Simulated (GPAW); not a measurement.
# HfTiB4: equation of state with LDA

The system is HfTiB4.

```
Hf Ti B
1.0
     3.08361    0.00000    0.00000
    -1.54181    2.67049    0.00000
     0.00000    0.00000    6.70562
Hf Ti B
1 1 4
Direct
  0.00000 0.00000 0.00000
  0.00000 0.00000 0.50000
  0.66667 0.33333 0.26225
  0.66667 0.33333 0.73775
  0.33333 0.66667 0.26225
  0.33333 0.66667 0.73775
```

The cell comes from a database or a generator and needn't be the stable form of this composition.

```
Program             : GPAW 26.7.0
Task                : equation of state
Functional          : LDA
Potentials or basis : the program's PAW data sets (release 1.2.1) made for this functional
Cutoff              : 800 eV
Basis               : pw
k mesh              : 7 × 7 × 3
Occupations         : fermi-dirac, width 0.05 eV
Spin                : no spin polarisation
Maxiter             : 150
Eos scales          : [0.94, 0.96, 0.98, 1.0, 1.02, 1.04, 1.06]
```

```json
{
 "Equilibrium volume": "8.89 Å³/atom",
 "Bulk modulus at fixed shape and positions": "278 GPa",
 "Pressure derivative of the bulk modulus": "3.9"
}
```

Energy against volume, from the lowest point:
```csv
volume (Å³/atom),energy (meV/atom)
8.651,5.40
8.835,0.00
9.019,1.37
9.203,8.95
9.387,22.06
9.571,40.23
9.755,62.96
```

It took 100 s on 1 thread of AMD EPYC 9R45 96-Core Processor (Zen 5), with other jobs on the host, peak memory 0.33 GiB.

Caveat: the cell was scaled at fixed shape and fractional positions, which overstates the stiffness of a crystal with free parameters, most of all of layers and chains. The run has no spin-orbit coupling, so splittings on Hf are missing.
